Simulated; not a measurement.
# TiSi: the cost of one run

Program: an electronic-structure code. Level of theory: DFT PBEsol, scalar-relativistic, plane waves, PAW. These are calculated values, not measurements.

## Step 1: The structure to begin with

The structure is orthorhombic, space group Amm2 (No. 38). The conventional cell has a = 3.799 Å, b = 3.613 Å, c = 4.279 Å, α = 90.00°, β = 90.00°, γ = 90.00°. Around Ti (site symmetry mm2) lie 8 Si at 2.62 to 2.90 Å and 4 Ti at 2.80 Å. Around Si (site symmetry mm2) lie 8 Ti at 2.62 to 2.90 Å.

Structure file:

```cif
data_structure
_symmetry_space_group_name_H-M 'Amm2'
_symmetry_Int_Tables_number 38
_cell_length_a 3.7989
_cell_length_b 3.6134
_cell_length_c 4.2790
_cell_angle_alpha 90.000
_cell_angle_beta 90.000
_cell_angle_gamma 90.000
_cell_volume 58.74
loop_
_atom_site_label
_atom_site_type_symbol
_atom_site_symmetry_multiplicity
_atom_site_Wyckoff_symbol
_atom_site_fract_x
_atom_site_fract_y
_atom_site_fract_z
_atom_site_occupancy
Ti1 Ti 2 a 0.00000 0.50000 0.54484 1
Si1 Si 2 b 0.50000 0.50000 0.05666 1
```

It goes back to an entry of the Materials Project, which need not be the stable form.

The cell is taken as given, not relaxed at this level.

## Step 2: The reference cell

The reference gives a free energy of -3096.6206 eV, pressure -4.42 GPa, largest force 0.037 eV/Å and gap on the mesh none (metal). It was computed beforehand with the settings of the runs below.

## Step 3: The scan: biaxial against axial strain

The cell is strained by p along both x and y and by q along z, with fractional coordinates fixed.

## Step 4: Point p = -0.050, q = -0.050

input.yaml

```yaml
crystal:
  lattice:
    - [3.60900155, 0.0, 0.0]
    - [0.0, 1.71636215, 2.03250695]
    - [0.0, -1.71636215, 2.03250695]
  atoms:
    - { symbol: Ti, position: [0.0, 0.044836, 0.044836] }
    - { symbol: Si, position: [0.5, 0.556664, 0.556664] }
basis:
  ecutwfc: 420
kpoints:
  mp_grid: { grid: [12, 18, 18] }
hamiltonian:
  xc: pbesol
scf:
  occupations: { method: gaussian, width: 0.15 }
output:
  forces: true
  stress: true
  eigenvalues: true
```

Launch:

```sh
$ dft run input.yaml --threads 1 --pin off --max-ram 2560MiB --backend cpu --events-out ev --progress --plain --runs-dir out
```

Q: Estimate wall time and peak memory on 1 thread of Arm Neoverse V1, shared host.

About 20 s, with a peak of 0.52 GiB.
